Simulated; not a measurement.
# Au: rattled cells

This session takes Au and sets out to see what random moves of the atoms cost.

Computed with an electronic-structure code (DFT r2SCAN, scalar-relativistic, plane waves, PAW, unless a step's input says otherwise).

## Step 1: Starting point

It takes space group Im-3m (No. 229, cubic). Conventional cell: a = 3.315 Å, b = 3.315 Å, c = 3.315 Å, α = 90.00°, β = 90.00°, γ = 90.00°. Au (site symmetry m-3m) is surrounded by 8 Au at 2.87 Å.

Coordinates:

```
Au
1.0
    -3.31454    3.31454   -3.31454
     3.31454   -3.31454   -3.31454
    -3.31454   -3.31454    3.31454
Au
8
Direct
  0.50000 0.50000 0.50000
  0.50000 0.50000 0.00000
  0.00000 0.50000 0.50000
  0.00000 0.50000 0.00000
  0.50000 0.00000 0.50000
  0.50000 0.00000 0.00000
  0.00000 0.00000 0.50000
  0.00000 0.00000 0.00000
```

It goes back to an entry of the Materials Project, which need not be the stable form.

No relaxation comes first: the listed cell is the starting point.

## Step 2: The undisturbed cell

Contents of input.yaml:

```yaml
crystal:
  lattice:
    - [-3.314538, 3.314538, -3.314538]
    - [3.314538, -3.314538, -3.314538]
    - [-3.314538, -3.314538, 3.314538]
  atoms:
    - { symbol: Au, position: [0.5, 0.5, 0.5] }
    - { symbol: Au, position: [0.5, 0.5, 0.0] }
    - { symbol: Au, position: [0.0, 0.5, 0.5] }
    - { symbol: Au, position: [0.0, 0.5, 0.0] }
    - { symbol: Au, position: [0.5, 0.0, 0.5] }
    - { symbol: Au, position: [0.5, 0.0, 0.0] }
    - { symbol: Au, position: [0.0, 0.0, 0.5] }
    - { symbol: Au, position: [0.0, 0.0, 0.0] }
basis:
  ecutwfc: 500
kpoints:
  mp_grid: { grid: [10, 10, 10] }
hamiltonian:
  xc: r2scan
scf:
  occupations: { method: gaussian, width: 0.15 }
output:
  forces: true
  stress: true
  eigenvalues: true
  write_density: true
  write_potential: true
  elf: true
  volumetric_format: npy
```

The run is started by

```console
dft run input.yaml --threads 2 --pin off --max-ram 5120MiB --backend cpu --events-out ev --progress --plain --runs-dir out
```

Standard output:

```text
Warning: RAYON_NUM_THREADS=2 ignored (pool sized by the plan → 2); use --threads N
Engine: dft, aarch64-unknown-linux-gnu
Pseudopotentials: kind: paw
Pseudopotential: Au, paw, valence charge 19, recommended cutoff 500 eV (meta_gga), Au.paw
Functional definition: r2SCAN
  parameter k0 = 0.174
  parameter k1 = 0.065
  parameter a1 = 4.9479
  exchange = r2scan_x(k0 = k0, k1 = k1, a1 = a1)
  correlation = r2scan_c
Crystal: 8 atoms, lattice volume = 145.656 Å³
Basis set: ecut = 500 eV, 3781 PW (Γ), exchange–correlation on 180×180×180 points (64 copies of the dense FFT grid, shifted against one another)
Bands: 92, of which v1, the nominal top of the filled ones, is band 76 counted from 1 (75 counted from 0)
Symmetry: 384 space group operations
Space group: Im-3m (ITA 229), of the structure as read, at distance tolerance 5.3e-5 Å
k-points: 47 of 1000
Non-local potential: Au, projectors of the file, l = 0: 3, l = 1: 2, l = 2: 2, l = 3: 1
PAW form: soft (Blöchl's): semilocal exchange-correlation on the pseudo side does not see the compensation charge
PAW frozen core: Au, regenerated for the run's functional (the file was generated under x = pbe(κ = 0.804, μ = 0.2195149727645171), c = pbe(β = 0.06672455060314922))
PAW one-centre angular grid: Au, 590 points (default); XC on 160 Gauss nodes
Initial density: superposition of atomic densities (neutral atoms: chi_scale 0, normalization atom), corrected by the library's trained network
Initial wavefunctions: pseudopotential atomic-orbital guess
Functional: x = r2scan, c = r2scan; τ floored in thin density (d = 2e-4 eV/Å³)
SCF iter   1: F=—  HF=-105307.898838 eV  |F-HF|=—  |Δ(HF+E_count)|=         —  Δρ=1.48e-2  dr2=3.36e-1  dr2_τ=2.75e-2  ethr=1.77e-3  ⟨swp⟩=5.0  Hψ=13722  notcnv=0  defer=124
preconditioner: auto → Kerker (q_TF=auto, 2.748 Å⁻¹)  [metal: Δε(μ)=0.038 eV  Ē_g=10.729 eV  σ=0.150 eV  W_gap=0.14  n_scr=54 (ndim 8)  ℏωp=28.9 eV  f_vac=0.000  D(μ)=2.79/eV (n_scr^D=12)]
SCF iter   2: F=—  HF=-105307.833380 eV  |F-HF|=—  |Δ(HF+E_count)|=   6.55e-2  Δρ=5.67e-3  dr2=4.39e-2  dr2_τ=8.95e-3  ethr=2.21e-4  ⟨swp⟩=2.1  Hψ=6043  notcnv=0  defer=137
SCF iter   3: F=—  HF=-105307.838886 eV  |F-HF|=—  |Δ(HF+E_count)|=   5.51e-3  Δρ=2.22e-3  dr2=5.66e-3  dr2_τ=2.35e-4  ethr=2.89e-5  ⟨swp⟩=2.0  Hψ=5526  notcnv=0  defer=137
SCF iter   4: F=—  HF=-105307.841084 eV  |F-HF|=—  |Δ(HF+E_count)|=   2.20e-3  Δρ=6.39e-4  dr2=3.74e-4  dr2_τ=3.87e-5  ethr=3.73e-6  ⟨swp⟩=2.0  Hψ=7477  notcnv=0  defer=137
SCF iter   5: F=—  HF=-105307.841233 eV  |F-HF|=—  |Δ(HF+E_count)|=   1.49e-4  Δρ=1.52e-4  dr2=3.91e-5  dr2_τ=1.92e-6  ethr=2.46e-7  ⟨swp⟩=2.5  Hψ=7002  notcnv=0  defer=137
SCF iter   6: F=—  HF=-105307.841392 eV  |F-HF|=—  |Δ(HF+E_count)|=   1.59e-4  Δρ=2.99e-5  dr2=1.36e-6  dr2_τ=3.14e-8  ethr=2.57e-8  ⟨swp⟩=2.0  Hψ=5978  notcnv=0  defer=137
SCF iter   7: F=-105307.841392 eV  HF=-105307.841392 eV  |F-HF|=6.26e-9  |Δ(HF+E_count)|=   4.44e-8  Δρ=2.44e-6  dr2=5.11e-9  dr2_τ=1.22e-9  ethr=6.58e-11  ⟨swp⟩=12.3  Hψ=33537  notcnv=0
SCF 1 converged in 7 iterations: F = -105307.841392 eV  dr2 = 5.11e-9
SCF converged after 7 iterations
Free energy (F): -105307.841392 eV
Harris-Foulkes:  -105307.841392 eV  (|F-HF|=6.26e-9)
Internal energy: -105307.815232 eV  (E = F + TS)
E sigma→0 (E₀):  -105307.828312 eV
Entropy (-TS):   -0.026160 eV (-3.270 meV/atom)
Fermi energy:    18.811591 eV
--- Per-component energies (eV) ---
  E_band       = -2038.249156
  E_kinetic    = 4837.373549
  E_local      = -14461.774019  (includes V_loc(G=0)·N_el)
  E_nonlocal   = 607.558661
  E_hartree    = 6131.590738
  E_xc         = -1740.970275
  E_vxc        = -2448.382331  (∫ρ·V_xc dr)
  E_paw        = -77850.188750  (= ΣΔE_a)
  E_vpaw       = -3003.447725  (= ΣTr[D̂ρ^β])
  E_aug_tail   = 0.005178  (compensation charges beyond the density's cutoff)
  E_vtau       = 167.243515  (kinetic-family band-sum trace: ∫τ·v_τ [+ j·A + Jᵃ·Aᵃ] dr)
  E_ewald      = -22829.999724
  E_core_change = -1.410590  (= ΣΔE_core)
  E_smearing   = -0.026160  (= −TS)
  E_closure    = -0.000000  (closes the sum)
  Σ components = -105307.841392   (vs F -105307.841392, Δ=0.00e0)
--- Forces (eV/Å), atoms counted from 1 ---
  atom   1  Au    -0.00000000     0.00000000     0.00000000
  atom   2  Au    -0.00000000     0.00000000    -0.00000000
  atom   3  Au    -0.00000000     0.00000000     0.00000000
  atom   4  Au    -0.00000000     0.00000000     0.00000000
  atom   5  Au    -0.00000000     0.00000000     0.00000000
  atom   6  Au    -0.00000000     0.00000000    -0.00000000
  atom   7  Au    -0.00000000     0.00000000     0.00000000
  atom   8  Au    -0.00000000     0.00000000     0.00000000
  max |Σ_I F_I| component: 1.29e-28 eV/Å
--- Stress (GPa, compression-positive) ---
       -4.746711      -0.000000      -0.000000
        0.000000      -4.746711       0.000000
        0.000000      -0.000000      -4.746711
  P = ⅓ Tr σ = -4.7467 GPa (-47.467 kbar)
--- Band table (eV; the first three rows and the last of 47) ---
  k-point 0: bands = ["-88.7093", "-88.6989", "-88.6989", "-88.6989", "-88.6989", "-88.6989", "-88.6989", "-88.6902", "-39.6733", "-39.6733", "-39.6733", "-39.6733", "-39.6733", "-39.6733", "-39.6313", "-39.6313", "-39.6313", "-39.5560", "-39.5560", "-39.5560", "-39.5560", "-39.5560", "-39.5560", "-39.4868", "-39.4868", "-39.4868", "-39.4843", "-39.4843", "-39.4843", "-39.4843", "-39.4843", "-39.4843", "9.3616", "11.7961", "11.7961", "11.7961", "11.7961", "11.7961", "11.7961", "12.1845", "12.1845", "12.9376", "12.9376", "12.9376", "12.9376", "12.9376", "12.9376", "13.9304", "13.9304", "13.9304", "15.5710", "15.5710", "15.5710", "15.5710", "15.5710", "15.5710", "15.7096", "15.7096", "15.8727", "15.8727", "15.8727", "15.8727", "15.8727", "15.8727", "16.7973", "16.7973", "16.7973", "17.1495", "17.1495", "17.1495", "17.1495", "17.1495", "17.1495", "18.5568", "18.5568", "18.5568", "18.5568", "18.5568", "18.5568", "22.0521", "22.0521", "22.0521", "22.0521", "22.0521", "22.0521", "25.3087", "25.3087", "25.3087", "28.1000", "31.6885", "31.6885", "31.6885"]
  k-point 1: bands = ["-88.7090", "-88.6991", "-88.6989", "-88.6989", "-88.6989", "-88.6989", "-88.6987", "-88.6904", "-39.6723", "-39.6708", "-39.6708", "-39.6708", "-39.6708", "-39.6688", "-39.6323", "-39.6294", "-39.6277", "-39.5579", "-39.5566", "-39.5566", "-39.5566", "-39.5566", "-39.5543", "-39.4914", "-39.4885", "-39.4879", "-39.4868", "-39.4862", "-39.4862", "-39.4862", "-39.4862", "-39.4843", "9.4525", "11.8070", "11.8511", "11.8511", "11.8511", "11.8511", "11.8642", "12.2253", "12.2342", "12.9597", "12.9607", "12.9607", "12.9607", "12.9607", "13.0043", "13.9036", "13.9342", "13.9919", "15.5088", "15.5513", "15.5565", "15.5565", "15.5565", "15.5565", "15.6235", "15.6773", "15.7113", "15.8006", "15.8006", "15.8006", "15.8006", "15.8662", "16.6465", "16.6927", "16.8057", "16.8896", "16.8896", "16.8896", "16.8896", "17.0435", "17.1406", "17.8828", "18.7121", "18.7121", "18.7121", "18.7121", "18.8666", "22.0585", "22.2873", "22.2873", "22.2873", "22.2873", "22.8932", "24.7717", "25.1620", "25.5176", "28.8605", "31.6327", "31.6327", "31.6327"]
  k-point 2: bands = ["-88.7083", "-88.6999", "-88.6989", "-88.6989", "-88.6989", "-88.6989", "-88.6981", "-88.6910", "-39.6693", "-39.6637", "-39.6637", "-39.6637", "-39.6637", "-39.6557", "-39.6353", "-39.6241", "-39.6174", "-39.5633", "-39.5585", "-39.5585", "-39.5585", "-39.5585", "-39.5494", "-39.5048", "-39.4984", "-39.4935", "-39.4916", "-39.4916", "-39.4916", "-39.4916", "-39.4866", "-39.4845", "9.7193", "11.8243", "12.0088", "12.0088", "12.0088", "12.0088", "12.0568", "12.3407", "12.3827", "13.0244", "13.0284", "13.0284", "13.0284", "13.0284", "13.2025", "13.8266", "13.9437", "14.1737", "15.0826", "15.3442", "15.4376", "15.4376", "15.4376", "15.4376", "15.4882", "15.5944", "15.6208", "15.6208", "15.6208", "15.6208", "15.7167", "15.8481", "16.2422", "16.3931", "16.4529", "16.4529", "16.4529", "16.4529", "16.6895", "16.7481", "16.8300", "17.1149", "18.9360", "18.9360", "18.9360", "18.9360", "19.5860", "22.0812", "22.9397", "22.9397", "22.9397", "22.9397", "23.9101", "24.6050", "24.7416", "26.0946", "30.3179", "31.0351", "31.0351", "31.0351"]
  k-point 46: bands = ["-88.6993", "-88.6993", "-88.6993", "-88.6993", "-88.6993", "-88.6993", "-88.6985", "-88.6985", "-39.5810", "-39.5810", "-39.5810", "-39.5810", "-39.5810", "-39.5810", "-39.5775", "-39.5775", "-39.5775", "-39.5775", "-39.5775", "-39.5775", "-39.5577", "-39.5577", "-39.5577", "-39.5577", "-39.5577", "-39.5577", "-39.5577", "-39.5577", "-39.5577", "-39.5577", "-39.5577", "-39.5577", "12.7380", "12.7380", "12.7380", "12.7380", "12.7380", "12.7380", "13.5414", "13.5414", "13.5414", "13.5414", "13.5414", "13.5414", "13.8076", "13.8076", "13.8076", "13.8076", "13.8076", "13.8076", "14.5578", "14.5578", "14.5578", "14.5578", "14.5578", "14.5578", "14.5578", "14.5578", "14.5578", "14.5578", "14.5578", "14.5578", "15.2576", "15.2576", "15.2576", "15.2576", "15.2576", "15.2576", "15.9122", "15.9122", "15.9122", "15.9122", "16.6996", "16.6996", "16.6996", "16.6996", "16.6996", "16.6996", "21.5582", "21.5582", "26.0487", "26.0487", "26.0487", "26.0487", "26.0487", "26.0487", "31.5779", "31.5779", "31.5779", "31.5779", "31.5779", "31.5779"]
```

Run time: 35 s. Hardware: 2 threads of Arm Neoverse V2, shared host; peak memory 1.1 GiB.

Density in a lattice plane of the grid's cell (edges 5.74 and 5.74 Å, at 0.000 of the third edge), which holds Au.

Ten even steps from ' ' (0.14 e/Å³) to '@' (14.93 e/Å³):
```
##++--..          ::++####++--..          ::++##
--::..            ..--==--::..            ..--==
..                  ......                  ....
                                                
                                                
                                                
......                  ......                  
====--..            ..::--==--..            ..::
####++::          ..--++####++::          ..--++
@@%%++::          ::++%%@@%%++::          ::++%%
##++--..          ::++####++--..          ::++##
==::..            ..--==--::..            ..--==
..                  ......                  ....
                                                
                                                
                                                
......                  ......                  
--==--..            ..::--==--..            ..::
####++::          ..--++####++::          ..--++
@@%%++::          ::++%%@@%%++::          ::++%%
```
Columns run along the first of these edges and rows up along the second, over one cell in 24 and 20 even steps from the bottom left corner. Atoms in the plane (fractional): Au at (0.50, 0.50), Au at (0.50, 1.00), Au at (1.00, 0.50), Au at (0.00, 0.00).

ELF in the same plane.

Ten even steps from '0' (0.13) to '9' (0.79):
```
876421124677876421124678
654210124566654210124566
432100013454432100013444
211000001222211000001222
111100000111111100000111
222210000011222210000011
444431000123445431000123
666542101245666542101245
887642112467877642112467
986531113568986531113568
876421124677876421124678
654210124566654210124566
432100013454432100013444
211000001222211000001222
111100000111111100000111
222210000011222210000011
444431000123445431000123
666542101245666542101245
887642112467877642112467
986531113568986531113568
```
Columns run along the first of these edges and rows up along the second, over one cell in 24 and 20 even steps from the bottom left corner. Atoms in the plane (fractional): Au at (0.50, 0.50), Au at (0.50, 1.00), Au at (1.00, 0.50), Au at (0.00, 0.00).

Both are smooth fields of the valence electrons: close to the nuclei they are not physical.

The cell is repeated 8 times, 8 atoms in all. Reference values: F = -105307.8414 eV; pressure -4.75 GPa; largest force 0.000 eV/Å; gap on the mesh none (metal).

## Step 3: The scan: rattled cells

All atoms are moved at random with no net shift, in some cells together with a random strain.

(Continued in part 2 of 2.)
